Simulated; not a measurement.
# InP: the cost of one run

Program: an electronic-structure code. Level of theory: DFT PBE, scalar-relativistic, plane waves, PAW. These are calculated values, not measurements.

5 further runs of the same task are left out: 5 set aside as unsound or not needed.

**1. Starting point**

It takes space group P6_3mc (No. 186, hexagonal). The conventional cell has a = 4.206 Å, b = 4.206 Å, c = 6.905 Å, α = 90.00°, β = 90.00°, γ = 120.00°. Around In (site symmetry 3m) lie 4 P at 2.58 to 2.59 Å. Around P (site symmetry 3m) lie 4 In at 2.58 to 2.59 Å.

Coordinates:

```cif
data_structure
_symmetry_space_group_name_H-M 'P 1'
_symmetry_Int_Tables_number 1
_cell_length_a 4.2063
_cell_length_b 7.2855
_cell_length_c 8.0853
_cell_angle_alpha 116.778
_cell_angle_beta 105.077
_cell_angle_gamma 90.000
_cell_volume 211.60
loop_
_atom_site_label
_atom_site_type_symbol
_atom_site_fract_x
_atom_site_fract_y
_atom_site_fract_z
_atom_site_occupancy
In1 In 0.24992 0.91658 0.49983 1
In2 In 0.74992 0.41658 0.49983 1
In3 In 0.99992 0.33325 0.99983 1
In4 In 0.49992 0.83325 0.99983 1
P1 P 0.06258 0.72925 0.12517 1
P2 P 0.56258 0.22925 0.12517 1
P3 P 0.81258 0.14592 0.62517 1
P4 P 0.31258 0.64592 0.62517 1
```

It goes back to an entry of the Materials Project, which need not be the stable form.

It is built from the cell relaxed beforehand with the same method (26.45 Å³/atom).

**2. The reference: the undisturbed cell on the scan's mesh**

Input file input.yaml:

```yaml
crystal:
  lattice:
    - [-4.2062756501, 0.0, 0.0]
    - [0.0, 7.2854831366, 0.0]
    - [2.103137825, -3.6427415683, -6.9050500446]
  atoms:
    - { symbol: In, position: [0.2499157807, 0.9165824474, 0.4998315614] }
    - { symbol: In, position: [0.7499157807, 0.4165824474, 0.4998315614] }
    - { symbol: In, position: [0.9999157807, 0.333249114, 0.9998315614] }
    - { symbol: In, position: [0.4999157807, 0.833249114, 0.9998315614] }
    - { symbol: P, position: [0.0625837193, 0.729250386, 0.1251674386] }
    - { symbol: P, position: [0.5625837193, 0.229250386, 0.1251674386] }
    - { symbol: P, position: [0.8125837193, 0.1459170526, 0.6251674386] }
    - { symbol: P, position: [0.3125837193, 0.6459170526, 0.6251674386] }
basis:
  ecutwfc: 420
kpoints:
  mp_grid: { grid: [6, 6, 6] }
hamiltonian:
  xc: pbe
scf:
  occupations: { method: gaussian, width: 0.05 }
output:
  forces: true
  stress: true
  eigenvalues: true
```

Started as:

```console
dft run input.yaml --threads 1 --pin off --max-ram 2560MiB --backend cpu --events-out ev --progress --plain --runs-dir out
```

**Question.** How long does this run take on 1 thread of Arm Neoverse V1, shared host, and how much memory does it need?

About 36 s, with a peak of 0.57 GiB.
